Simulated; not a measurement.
# Si3As4 and its elements: a formation energy from the elements

Computed with the Python package of the program (0.2.0).

Typed at the interpreter:
```pycon
>>> from collections import Counter
>>> import dft as az
>>> import numpy as np
>>> XC = "LDA"
>>> CUTOFF = 510
>>> SCF_TOL = 1e-08
>>> KSPACING = 0.33
>>> SMEARING = "gaussian"
>>> WIDTH_EV = 0.05
>>> PHASES = {
...     "Si3As4": (
...         [[5.3289, 0.0, 0.0], [0.0, 5.3289, 0.0], [0.0, 0.0, 5.3289]],
...         [
...             ("Si", [0.0, 0.0, 0.5]),
...             ("Si", [0.5, 0.0, 0.0]),
...             ("Si", [0.0, 0.5, 0.0]),
...             ("As", [0.7238, 0.2762, 0.2762]),
...             ("As", [0.2762, 0.7238, 0.2762]),
...             ("As", [0.2762, 0.2762, 0.7238]),
...             ("As", [0.7238, 0.7238, 0.7238]),
...         ],
...     ),
...     "Si": (
...         [[0.0, 2.7136, 2.7136], [2.7136, 0.0, 2.7136], [2.7136, 2.7136, 0.0]],
...         [
...             ("Si", [0.75, 0.75, 0.75]),
...             ("Si", [0.5, 0.5, 0.5]),
...         ],
...     ),
...     "As": (
...         [[1.8808, 1.0859, 3.5141], [-1.8808, 1.0859, 3.5141], [0.0, -2.1718, 3.5141]],
...         [
...             ("As", [0.774, 0.774, 0.774]),
...             ("As", [0.226, 0.226, 0.226]),
...         ],
...     ),
... }
>>> def build(vectors, sites):
...     crystal = az.Crystal(lattice=az.Lattice.of(vectors))
...     for symbol, position in sites:
...         crystal = crystal.atom(symbol, position)
...     return crystal
...
>>> def solve(name, crystal):
...     calc = (
...         crystal.calculation()
...         .functional(XC)
...         .basis(CUTOFF)
...         .scf(tolerance=SCF_TOL)
...         .kpoints(spacing=KSPACING)
...         .occupations(SMEARING, width=WIDTH_EV)
...         .stress()
...     )
...     calc = calc.relax(force_tolerance=0.01, max_steps=60, cell=True)
...     return calc.run(threads=1)
...
>>> def counts(outcome):
...     return Counter(site.symbol for site in outcome.lattice.sites)
...
>>> def formation_energy(outcome, mu):
...     n = counts(outcome)
...     return (outcome.report["energy_sigma0_ev"] - sum(k * mu[element] for element, k in n.items())) / sum(n.values())
...
>>> def volume_per_atom(outcome):
...     return abs(np.linalg.det(outcome.lattice.cell_ang)) / len(outcome.lattice.sites)
...
>>> phases = {name: build(*cell) for name, cell in PHASES.items()}
>>> done = {}
>>> for name, crystal in phases.items():
...     done[name] = solve(name, crystal)
...     print(f"{name}: {done[name].report['energy_sigma0_ev']:.4f} eV, {len(done[name].lattice.sites)} atoms")
...
DeckWarning: relax.cell: scf.convergence.dr2_threshold = 1e-8 eV is looser than the 7e-10 eV advised for a relaxation that steers and ends on the stress (1e-10 eV for each atom of the cell: 7). What an SCF threshold leaves in a stress goes as its square root, and in the free energy as the threshold itself, and one threshold admits the most on a small cell: of the crystals measured, under no [...]
Si3As4: -20920.7755 eV, 7 atoms
DeckWarning: relax.cell: scf.convergence.dr2_threshold = 1e-8 eV is looser than the 2e-10 eV advised for a relaxation that steers and ends on the stress (1e-10 eV for each atom of the cell: 2). What an SCF threshold leaves in a stress goes as its square root, and in the free energy as the threshold itself, and one threshold admits the most on a small cell: of the crystals measured, under no [...]
Si: -1217.2871 eV, 2 atoms
DeckWarning: 8 symmetry operations that the atoms keep within the bar at which the run's group was sought (crystal.symmetry.tolerance 1.0e-5, or twice it) were not taken beside the 4 unitary ones that the detection took (of a slab, those that keep its plane). If the more symmetric cell is meant, write the vectors of crystal.lattice to more decimals, or, with the positions in fractional [...]
As: -9547.3735 eV, 2 atoms
>>> references = {"Si": "Si", "As": "As"}
>>> mu = {element: done[name].report["energy_sigma0_ev"] / len(done[name].lattice.sites) for element, name in references.items()}
>>> target = done["Si3As4"]
>>> heat = formation_energy(target, mu)
>>> rows = [(name, len(o.lattice.sites), volume_per_atom(o), formation_energy(o, mu)) for name, o in done.items()]
>>> print("| phase | atoms | V (A^3/atom) | E_form (eV/atom) |")
| phase | atoms | V (A^3/atom) | E_form (eV/atom) |
>>> print("| --- | --- | --- | --- |")
| --- | --- | --- | --- |
>>> for row in rows:
...     print(f"| {row[0]} | {row[1]:d} | {row[2]:.3f} | {row[3]:.4f} |")
...
| Si3As4 | 7 | 20.674 | -0.0140 |
| Si | 2 | 19.708 | 0.0000 |
| As | 2 | 20.395 | 0.0000 |
```

Reading the output:
- Total energies depend on the potentials; only differences at equal settings carry meaning.
- An opening on this mesh may only mean that it misses a point where bands touch.
- The cells come from databases of deposited and of computed structures, and not all need be stable phases.
- Warnings are shown shortened and without file and line.
- The compound is the structure given, not necessarily its lowest; energies are at zero temperature, with no correction for gases. A semilocal functional's error on such energies is often 0.05 to 0.1 eV an atom, and 0.1 to 0.3 eV against gases such as O2 or F2.
- The whole script took 58 s on 1 thread of Arm Neoverse V2, with other jobs on the host, peak memory 0.45 GiB.

(Lines on the test bed's own set-up are left out of the output.)
